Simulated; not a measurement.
**W3N4: Cl on a N site**

Aim: put Cl on a N site into a supercell of W3N4, relax it, and see where its spin, its levels and any extra charge sit.

Method: DFT PBE, scalar-relativistic, plane waves, PAW.

### Step 1. The system as given

Symmetry: Pm-3m, No. 221, cubic system. Conventional cell: a = 4.122 Å, b = 4.122 Å, c = 4.122 Å, α = 90.00°, β = 90.00°, γ = 90.00°. W (site symmetry 4/mmm) has 6 N at 2.06 Å as nearest neighbours. N (site symmetry m-3m) is surrounded by 6 W at 2.06 Å. Around N (site symmetry 4/mmm) lie 4 W at 2.06 Å.

As a file:

```xyz
56
Lattice="8.2440 0.0000 0.0000 0.0000 8.2440 0.0000 0.0000 0.0000 8.2440" Properties=species:S:1:pos:R:3 pbc="T T T"
W     2.0610    2.0610    0.0000
W     2.0610    2.0610    4.1220
W     2.0610    6.1830    0.0000
W     2.0610    6.1830    4.1220
W     6.1830    2.0610    0.0000
W     6.1830    2.0610    4.1220
W     6.1830    6.1830    0.0000
W     6.1830    6.1830    4.1220
W     0.0000    2.0610    2.0610
W     0.0000    2.0610    6.1830
W     0.0000    6.1830    2.0610
W     0.0000    6.1830    6.1830
W     4.1220    2.0610    2.0610
W     4.1220    2.0610    6.1830
W     4.1220    6.1830    2.0610
W     4.1220    6.1830    6.1830
W     2.0610    0.0000    2.0610
W     2.0610    0.0000    6.1830
W     2.0610    4.1220    2.0610
W     2.0610    4.1220    6.1830
W     6.1830    0.0000    2.0610
W     6.1830    0.0000    6.1830
W     6.1830    4.1220    2.0610
W     6.1830    4.1220    6.1830
N     2.0610    2.0610    2.0610
N     2.0610    2.0610    6.1830
N     2.0610    6.1830    2.0610
N     2.0610    6.1830    6.1830
N     6.1830    2.0610    2.0610
N     6.1830    2.0610    6.1830
N     6.1830    6.1830    2.0610
N     6.1830    6.1830    6.1830
N     2.0610    0.0000    0.0000
N     2.0610    0.0000    4.1220
N     2.0610    4.1220    0.0000
N     2.0610    4.1220    4.1220
N     6.1830    0.0000    0.0000
N     6.1830    0.0000    4.1220
N     6.1830    4.1220    0.0000
N     6.1830    4.1220    4.1220
N     0.0000    2.0610    0.0000
N     0.0000    2.0610    4.1220
N     0.0000    6.1830    0.0000
N     0.0000    6.1830    4.1220
N     4.1220    2.0610    0.0000
N     4.1220    2.0610    4.1220
N     4.1220    6.1830    0.0000
N     4.1220    6.1830    4.1220
N     0.0000    0.0000    2.0610
N     0.0000    0.0000    6.1830
N     0.0000    4.1220    2.0610
N     0.0000    4.1220    6.1830
N     4.1220    0.0000    2.0610
N     4.1220    0.0000    6.1830
N     4.1220    4.1220    2.0610
N     4.1220    4.1220    6.1830
```

The runs take a perfect supercell of 56 atoms; the defect goes to fractional position (0.250, 0.250, 0.250).

### Step 2. The perfect supercell

Input file input.yaml:

```yaml
crystal:
  lattice:
    - [8.244, 0.0, 0.0]
    - [0.0, 8.244, 0.0]
    - [0.0, 0.0, 8.244]
  atoms:
    - { symbol: W, position: [0.25, 0.25, 0.0] }
    - { symbol: W, position: [0.25, 0.25, 0.5] }
    - { symbol: W, position: [0.25, 0.75, 0.0] }
    - { symbol: W, position: [0.25, 0.75, 0.5] }
    - { symbol: W, position: [0.75, 0.25, 0.0] }
    - { symbol: W, position: [0.75, 0.25, 0.5] }
    - { symbol: W, position: [0.75, 0.75, 0.0] }
    - { symbol: W, position: [0.75, 0.75, 0.5] }
    - { symbol: W, position: [0.0, 0.25, 0.25] }
    - { symbol: W, position: [0.0, 0.25, 0.75] }
    - { symbol: W, position: [0.0, 0.75, 0.25] }
    - { symbol: W, position: [0.0, 0.75, 0.75] }
    - { symbol: W, position: [0.5, 0.25, 0.25] }
    - { symbol: W, position: [0.5, 0.25, 0.75] }
    - { symbol: W, position: [0.5, 0.75, 0.25] }
    - { symbol: W, position: [0.5, 0.75, 0.75] }
    - { symbol: W, position: [0.25, 0.0, 0.25] }
    - { symbol: W, position: [0.25, 0.0, 0.75] }
    - { symbol: W, position: [0.25, 0.5, 0.25] }
    - { symbol: W, position: [0.25, 0.5, 0.75] }
    - { symbol: W, position: [0.75, 0.0, 0.25] }
    - { symbol: W, position: [0.75, 0.0, 0.75] }
    - { symbol: W, position: [0.75, 0.5, 0.25] }
    - { symbol: W, position: [0.75, 0.5, 0.75] }
    - { symbol: "N", position: [0.25, 0.25, 0.25] }
    - { symbol: "N", position: [0.25, 0.25, 0.75] }
    - { symbol: "N", position: [0.25, 0.75, 0.25] }
    - { symbol: "N", position: [0.25, 0.75, 0.75] }
    - { symbol: "N", position: [0.75, 0.25, 0.25] }
    - { symbol: "N", position: [0.75, 0.25, 0.75] }
    - { symbol: "N", position: [0.75, 0.75, 0.25] }
    - { symbol: "N", position: [0.75, 0.75, 0.75] }
    - { symbol: "N", position: [0.25, 0.0, 0.0] }
    - { symbol: "N", position: [0.25, 0.0, 0.5] }
    - { symbol: "N", position: [0.25, 0.5, 0.0] }
    - { symbol: "N", position: [0.25, 0.5, 0.5] }
    - { symbol: "N", position: [0.75, 0.0, 0.0] }
    - { symbol: "N", position: [0.75, 0.0, 0.5] }
    - { symbol: "N", position: [0.75, 0.5, 0.0] }
    - { symbol: "N", position: [0.75, 0.5, 0.5] }
    - { symbol: "N", position: [0.0, 0.25, 0.0] }
    - { symbol: "N", position: [0.0, 0.25, 0.5] }
    - { symbol: "N", position: [0.0, 0.75, 0.0] }
    - { symbol: "N", position: [0.0, 0.75, 0.5] }
    - { symbol: "N", position: [0.5, 0.25, 0.0] }
    - { symbol: "N", position: [0.5, 0.25, 0.5] }
    - { symbol: "N", position: [0.5, 0.75, 0.0] }
    - { symbol: "N", position: [0.5, 0.75, 0.5] }
    - { symbol: "N", position: [0.0, 0.0, 0.25] }
    - { symbol: "N", position: [0.0, 0.0, 0.75] }
    - { symbol: "N", position: [0.0, 0.5, 0.25] }
    - { symbol: "N", position: [0.0, 0.5, 0.75] }
    - { symbol: "N", position: [0.5, 0.0, 0.25] }
    - { symbol: "N", position: [0.5, 0.0, 0.75] }
    - { symbol: "N", position: [0.5, 0.5, 0.25] }
    - { symbol: "N", position: [0.5, 0.5, 0.75] }
basis:
  ecutwfc: 420
  fft_grid_basis: typed
kpoints:
  mp_grid: { grid: [2, 2, 2] }
hamiltonian:
  xc: pbe
  pseudopotentials: { kind: paw }
scf:
  occupations: { method: gaussian, width: 0.05 }
output:
  forces: true
  stress: false
  eigenvalues: true
  bader: false
  write_density: true
  volumetric_format: npy
```

Command:

```console
$ dft run input.yaml --threads 8 --pin off --max-ram 16384MiB --backend cpu --events-out ev --progress --plain --runs-dir out
```

Log (excerpt; [...] marks lines left out):

```text
Warning: RAYON_NUM_THREADS=8 ignored (pool sized by the plan → 8); use --threads N
[...]
Pseudopotentials: kind: paw
Pseudopotential: W, paw, valence charge 14, recommended cutoff 420 eV (normal), W.paw
Pseudopotential: N, paw, valence charge 5, recommended cutoff 420 eV (normal), N.paw
Functional definition: PBE
[...]
Crystal: 56 atoms, lattice volume = 560.291 Å³
Basis set: ecut = 420 eV, 11019 PW (Γ), exchange–correlation on 120×120×120 points (8 copies of the dense FFT grid, shifted against one another)
Bands: 304, of which v1, the nominal top of the filled ones, is band 248 counted from 1 (247 counted from 0)
Symmetry: 384 space group operations
Space group: Pm-3m (ITA 221), of the structure as read, at distance tolerance 8.2e-5 Å
[...]
SCF converged after 9 iterations
Free energy (F): -261520.125938 eV
[...]
E sigma→0 (E₀):  -261520.102147 eV
Entropy (-TS):   -0.047582 eV (-0.850 meV/atom)
Fermi energy:    20.717102 eV
[...]
--- Forces (eV/Å), atoms counted from 1 ---
  atom   1  W      0.00000000    -0.00000000    -0.00000000
  atom   2  W     -0.00000000    -0.00000000    -0.00000000
  atom   3  W      0.00000000    -0.00000000     0.00000000
  atom   4  W      0.00000000    -0.00000000    -0.00000000
  atom   5  W      0.00000000    -0.00000000     0.00000000
  atom   6  W      0.00000000     0.00000000     0.00000000
  atom   7  W     -0.00000000    -0.00000000    -0.00000000
  atom   8  W      0.00000000    -0.00000000     0.00000000
[...]
--- Band table (eV) ---
[...]
```

Wall time 6.4 s (8 threads of Intel Xeon Platinum 8259CL at 2.50GHz (Skylake/Cascade Lake), shared host); peak memory 3.2 GiB.

### Step 3. Relaxing the defect cell


Input file input.yaml:

```yaml
crystal:
  lattice:
    - [8.244, 0.0, 0.0]
    - [0.0, 8.244, 0.0]
    - [0.0, 0.0, 8.244]
  atoms:
    - { symbol: W, position: [0.2483777681, 0.2555869239, -0.0046786459], spin: 0.5 }
    - { symbol: W, position: [0.2467302097, 0.2514471723, 0.5024413854], spin: 0.5 }
    - { symbol: W, position: [0.25, 0.75, 0.0] }
    - { symbol: W, position: [0.25, 0.75, 0.5] }
    - { symbol: W, position: [0.75, 0.25, 0.0] }
    - { symbol: W, position: [0.75, 0.25, 0.5] }
    - { symbol: W, position: [0.75, 0.75, 0.0] }
    - { symbol: W, position: [0.75, 0.75, 0.5] }
    - { symbol: W, position: [0.0005008576, 0.2533032484, 0.247924287], spin: 0.5 }
    - { symbol: W, position: [0.0, 0.25, 0.75] }
    - { symbol: W, position: [0.0, 0.75, 0.25] }
    - { symbol: W, position: [0.0, 0.75, 0.75] }
    - { symbol: W, position: [0.4970996084, 0.2480865705, 0.2559500628], spin: 0.5 }
    - { symbol: W, position: [0.5, 0.25, 0.75] }
    - { symbol: W, position: [0.5, 0.75, 0.25] }
    - { symbol: W, position: [0.5, 0.75, 0.75] }
    - { symbol: W, position: [0.2526953411, 0.0013536008, 0.2524477087], spin: 0.5 }
    - { symbol: W, position: [0.25, 0.0, 0.75] }
    - { symbol: W, position: [0.2550038361, 0.4987307026, 0.2477844027], spin: 0.5 }
    - { symbol: W, position: [0.25, 0.5, 0.75] }
    - { symbol: W, position: [0.75, 0.0, 0.25] }
    - { symbol: W, position: [0.75, 0.0, 0.75] }
    - { symbol: W, position: [0.75, 0.5, 0.25] }
    - { symbol: W, position: [0.75, 0.5, 0.75] }
    - { symbol: Cl, position: [0.2452812927, 0.2462188363, 0.2578576779], spin: 0.5 }
    - { symbol: "N", position: [0.25, 0.25, 0.75] }
    - { symbol: "N", position: [0.25, 0.75, 0.25] }
    - { symbol: "N", position: [0.25, 0.75, 0.75] }
    - { symbol: "N", position: [0.75, 0.25, 0.25] }
    - { symbol: "N", position: [0.75, 0.25, 0.75] }
    - { symbol: "N", position: [0.75, 0.75, 0.25] }
    - { symbol: "N", position: [0.75, 0.75, 0.75] }
    - { symbol: "N", position: [0.243859704, 0.0053453298, -0.0036584388] }
    - { symbol: "N", position: [0.2508157109, 0.0023674948, 0.5028672436] }
    - { symbol: "N", position: [0.2477961887, 0.5007938785, -0.0002853357] }
    - { symbol: "N", position: [0.2480417817, 0.5052566752, 0.5056572666] }
    - { symbol: "N", position: [0.75, 0.0, 0.0] }
    - { symbol: "N", position: [0.75, 0.0, 0.5] }
    - { symbol: "N", position: [0.75, 0.5, 0.0] }
    - { symbol: "N", position: [0.75, 0.5, 0.5] }
    - { symbol: "N", position: [-0.002795683, 0.2494717785, -0.0012847006] }
    - { symbol: "N", position: [0.0002303494, 0.2415949671, 0.5065146817] }
    - { symbol: "N", position: [0.0, 0.75, 0.0] }
    - { symbol: "N", position: [0.0, 0.75, 0.5] }
    - { symbol: "N", position: [0.5044614845, 0.2523447593, -0.0027409365] }
    - { symbol: "N", position: [0.4947716081, 0.2523131461, 0.4975651637] }
    - { symbol: "N", position: [0.5, 0.75, 0.0] }
    - { symbol: "N", position: [0.5, 0.75, 0.5] }
    - { symbol: "N", position: [-0.0032177428, 0.0003354736, 0.252818763] }
    - { symbol: "N", position: [0.0, 0.0, 0.75] }
    - { symbol: "N", position: [-0.0001203414, 0.4959797116, 0.2497826793] }
    - { symbol: "N", position: [0.0, 0.5, 0.75] }
    - { symbol: "N", position: [0.4993513275, 0.0018796551, 0.2534180346] }
    - { symbol: "N", position: [0.5, 0.0, 0.75] }
    - { symbol: "N", position: [0.5081613068, 0.5016640821, 0.2486819355] }
    - { symbol: "N", position: [0.5, 0.5, 0.75] }
magnetization:
  spin_polarized: true
basis:
  ecutwfc: 420
  fft_grid_basis: typed
kpoints:
  mp_grid: { grid: [2, 2, 2] }
hamiltonian:
  xc: pbe
  pseudopotentials: { kind: paw }
scf:
  occupations: { method: gaussian, width: 0.05 }
output:
  forces: true
  stress: false
  eigenvalues: false
  bader: false
  write_density: false
  volumetric_format: npy
  populations: true
relax:
  adjacent_minimum: "off"
  max_steps: 30
  f_tol: 0.05
```

Command:

```console
$ dft run input.yaml --threads 8 --pin off --max-ram 16384MiB --backend cpu --events-out ev --progress --plain --runs-dir out
```

Log:

```text
settings of this run that can trade accuracy for cost: output.eigenvalues: false. Do not mix this run's numbers with those of runs without the same settings; the input reference describes each key
Warning: RAYON_NUM_THREADS=8 ignored (pool sized by the plan → 8); use --threads N
Engine: dft, x86_64-unknown-linux-gnu
[... 2 set-up lines as earlier in the session ...]
Pseudopotential: Cl, paw, valence charge 7, recommended cutoff 420 eV (normal), Cl.paw
[... 2 set-up lines as earlier in the session ...]
  parameter kappa = 0.804
  parameter beta = 0.06672455060314922
  exchange = pbe_x(kappa = kappa, mu = beta*pi^2/3)
  correlation = pbe_c(beta = beta)
Crystal: 56 atoms, lattice volume = 560.291 Å³
Basis set: ecut = 420 eV, 11019 PW (Γ), exchange–correlation on 120×120×120 points (8 copies of the dense FFT grid, shifted against one another)
Bands: 307, of which v1, the nominal top of the filled ones, is band 249 counted from 1 (248 counted from 0)
Symmetry: 1 space group operations
Space group: P1 (ITA 1), of the structure as read, at distance tolerance 8.2e-5 Å
Magnetic group: BNS 1.1 (UNI 1), of the structure as read, at distance tolerance 8.2e-5 Å
k-points: 8
Non-local potential: W, projectors of the file, l = 0: 3, l = 1: 2, l = 2: 2, l = 3: 1
Non-local potential: Cl, projectors of the file, l = 0: 2, l = 1: 2, l = 2: 2
Non-local potential: N, projectors of the file, l = 0: 2, l = 1: 2, l = 2: 1
PAW form: soft (Blöchl's): semilocal exchange-correlation on the pseudo side does not see the compensation charge
PAW one-centre angular grid: W, 590 points (default); XC on 64 Gauss nodes
PAW one-centre angular grid: Cl, 110 points (default); XC on 64 Gauss nodes
PAW one-centre angular grid: N, 110 points (default); XC on 64 Gauss nodes
Initial density: superposition of atomic densities (chi_scale 0.1, normalization cell, long waves kept (reshape's long-wave potential 0.11 eV rms))
Starting moments: Σ|m| = 3.5 μB on 7 of 56 sites
Initial wavefunctions: pseudopotential atomic-orbital guess
Functional: x = pbe(κ = 0.804, μ = 0.2195149727645171), c = pbe(β = 0.06672455060314922)
SCF iter   1: F=—  HF=-262246.815446 eV  |F-HF|=—  |Δ(HF+E_count)|=         —  Δρ=8.27e-2 (↑8.27e-2 ↓8.14e-2)  dr2=1.86e2  dr2_m=1.25e-1  M=2.299 μB ∫|m|=2.374 μB  β_m=0.30  ethr=3.10e-3  ⟨swp⟩=6.9  Hψ=19145  notcnv=0  defer=92
Mixer restart at iter 1: flushing history
preconditioner: auto → Kerker (q_TF=auto, 2.675 Å⁻¹)  [metal: Δε(μ)=0.001 eV  Ē_g=10.873 eV  σ=0.050 eV  W_gap=0.01  n_scr=178 (ndim 8)  ℏωp=27.4 eV  f_vac=0.000  D(μ)=46.89/eV (n_scr^D=586)]
spin=Collinear: Kerker preconditioning applied to the charge; magnetization (m = ρ↑ − ρ↓) channel mixes plain (no charge-response kernel on spin).
SCF iter   2: F=—  HF=-262212.544604 eV  |F-HF|=—  |Δ(HF+E_count)|=    3.43e1  Δρ=4.10e-2 (↑4.10e-2 ↓3.90e-2)  dr2=5.12e1  dr2_m=8.73e-2  M=1.353 μB ∫|m|=1.702 μB  β_m=0.43  ethr=3.10e-3  ⟨swp⟩=3.0  Hψ=8612  notcnv=0  defer=631
SCF iter   3: F=—  HF=-262202.148548 eV  |F-HF|=—  |Δ(HF+E_count)|=    1.04e1  Δρ=1.49e-2 (↑1.49e-2 ↓1.41e-2)  dr2=3.89e0  dr2_m=3.38e-2  M=0.631 μB ∫|m|=1.187 μB  β_m=0.68  ethr=3.10e-3  ⟨swp⟩=3.3  Hψ=8535  notcnv=0  defer=650
SCF iter   4: F=—  HF=-262203.515629 eV  |F-HF|=—  |Δ(HF+E_count)|=    1.37e0  Δρ=6.09e-3 (↑5.34e-3 ↓6.09e-3)  dr2=1.23e0  dr2_m=5.83e-3  M=0.426 μB ∫|m|=0.778 μB  β_m=0.84  ethr=7.81e-4  ⟨swp⟩=2.2  Hψ=6215  notcnv=0  defer=650
SCF iter   5: F=—  HF=-262203.769164 eV  |F-HF|=—  |Δ(HF+E_count)|=   2.54e-1  Δρ=2.95e-3 (↑2.41e-3 ↓2.95e-3)  dr2=6.49e-1  dr2_m=1.61e-3  M=0.339 μB ∫|m|=0.579 μB  β_m=0.92  ethr=2.47e-4  ⟨swp⟩=2.9  Hψ=6919  notcnv=0  defer=650
SCF iter   6: F=—  HF=-262203.747346 eV  |F-HF|=—  |Δ(HF+E_count)|=   2.18e-2  Δρ=2.51e-3 (↑2.51e-3 ↓1.99e-3)  dr2=2.91e-1  dr2_m=2.68e-3  M=0.134 μB ∫|m|=0.372 μB  β_m=0.85  ethr=1.30e-4  ⟨swp⟩=2.7  Hψ=6556  notcnv=0  defer=650
[... 138 lines left out ...]
    - { symbol: N, position: [0.771729227678876, 0.26929069869640354, 0.7345133896362462] }
    - { symbol: N, position: [0.7303569301798344, 0.7689914593925093, 0.23329406062416516] }
    - { symbol: N, position: [0.7716896302042378, 0.7683216067661186, 0.7336615983722247] }
    - { symbol: N, position: [0.24799764204501007, 0.0064779296437847056, 0.006079464789040016] }
    - { symbol: N, position: [0.25637570536958154, 0.004655487211893785, 0.5056054672598898] }
    - { symbol: N, position: [0.24720272950460379, 0.5077946783974441, 0.0035595240680052695] }
    - { symbol: N, position: [0.25532401084512896, 0.507519178436476, 0.505078313171789] }
    - { symbol: N, position: [0.7443711777623807, -0.0052414195409204445, 0.008582532488971634] }
    - { symbol: N, position: [0.751547858808281, -0.007065423623584205, 0.5087244200423798] }
    - { symbol: N, position: [0.7455367543304697, 0.49457396944866083, 0.008223177053188566] }
    - { symbol: N, position: [0.7536866363456983, 0.4941088011100138, 0.5078157130788734] }
    - { symbol: N, position: [-0.006539242947231837, 0.2569065604659489, 0.0028890822681236893] }
    - { symbol: N, position: [0.0036600520834801386, 0.2483591624906638, 0.5063477165863872] }
    - { symbol: N, position: [-0.008794841961313722, 0.755368650472434, 0.007566476945983474] }
    - { symbol: N, position: [0.010606527420551416, 0.7473823258599529, 0.507110640908127] }
    - { symbol: N, position: [0.49220455292038284, 0.24766255756731956, 0.008671806380533782] }
    - { symbol: N, position: [0.5050807307258275, 0.25328957964198967, 0.5110163193354036] }
    - { symbol: N, position: [0.4911055137067283, 0.7454678764592745, 0.009015733485673914] }
    - { symbol: N, position: [0.510338381965565, 0.7503299340437739, 0.5090887828713325] }
    - { symbol: N, position: [0.003029699138063838, -0.004583101176489141, 0.2575518333004716] }
    - { symbol: N, position: [-0.006257571134426027, 0.010221604797525206, 0.7531456581670598] }
    - { symbol: N, position: [0.007688129251671698, 0.49331131118906324, 0.25508940161585664] }
    - { symbol: N, position: [-0.006908663996908041, 0.510555276646593, 0.7517467890660724] }
    - { symbol: N, position: [0.505728082798954, 0.003338204150212707, 0.2577381254376295] }
    - { symbol: N, position: [0.4937783333929758, -0.008153417411777527, 0.7553867207271456] }
    - { symbol: N, position: [0.5099994417749184, 0.504548963242632, 0.2575702449505973] }
    - { symbol: N, position: [0.4935995985650436, 0.4920087313480593, 0.7541904522272987] }
--- Löwdin populations: 56 sites ---
  site symbol       q [e]    m [muB]
     0      W     13.1587     0.0000
     1      W     13.1126     0.0000
     2      W     12.9926    -0.0000
     3      W     12.9858     0.0000
     4      W     13.0027     0.0000
     5      W     12.9905     0.0000
     6      W     12.9947    -0.0000
     7      W     12.9872    -0.0000
     8      W     13.1533    -0.0000
     9      W     12.9910    -0.0000
    10      W     12.9976    -0.0000
    11      W     12.9921    -0.0000
    12      W     13.1183     0.0000
    13      W     13.0106    -0.0000
    14      W     12.9880     0.0000
    15      W     12.9965     0.0000
    16      W     13.1595     0.0000
    17      W     13.0157     0.0000
    18      W     13.1263     0.0000
    19      W     13.0007     0.0000
    20      W     13.0033    -0.0000
    21      W     13.0039     0.0000
    22      W     13.0184    -0.0000
    23      W     13.0031    -0.0000
    24     Cl      6.4015    -0.0000
    25      N      5.6325    -0.0000
    26      N      5.6514     0.0000
    27      N      5.6535    -0.0000
    28      N      5.6379     0.0000
    29      N      5.6524    -0.0000
    30      N      5.6541     0.0000
    31      N      5.6612     0.0000
    32      N      5.7218    -0.0000
    33      N      5.6972    -0.0000
    34      N      5.6951     0.0000
    35      N      5.6739    -0.0000
    36      N      5.7006    -0.0000
    37      N      5.7012     0.0000
    38      N      5.6983    -0.0000
    39      N      5.7038     0.0000
    40      N      5.7227     0.0000
    41      N      5.6880    -0.0000
    42      N      5.7076    -0.0000
    43      N      5.7070    -0.0000
    44      N      5.7123    -0.0000
    45      N      5.6830     0.0000
    46      N      5.7093    -0.0000
    47      N      5.7068    -0.0000
    48      N      5.7208     0.0000
    49      N      5.7041    -0.0000
    50      N      5.7109     0.0000
    51      N      5.7064    -0.0000
    52      N      5.6860    -0.0000
    53      N      5.7021    -0.0000
    54      N      5.6814    -0.0000
    55      N      5.7078    -0.0000
  spilling = 0.004829 (of n_electrons = 498.000000)
settings of this run that can trade accuracy for cost: output.eigenvalues: false. Do not mix this run's numbers with those of runs without the same settings; the input reference describes each key
```

It took 8.8 min on 8 threads of Intel Xeon Platinum 8259CL at 2.50GHz (Skylake/Cascade Lake), shared host; peak memory 6.8 GiB.

```csv
step,energy from step 1 (eV),largest force component (eV/Å)
1,0.000,4.734
2,-2.247,3.324
3,-3.928,3.961
4,-5.225,4.567
5,-8.097,2.758
6,-10.653,2.774
7,-11.207,1.781
8,-10.351,1.850
9,-11.479,0.455
10,-11.424,1.554
11,-11.572,0.302
12,-11.559,0.636
13,-11.587,0.152
14,-11.589,0.083
15,-11.590,0.060
16,-11.590,0.019
```

(Part 1 of 3 ends here.)
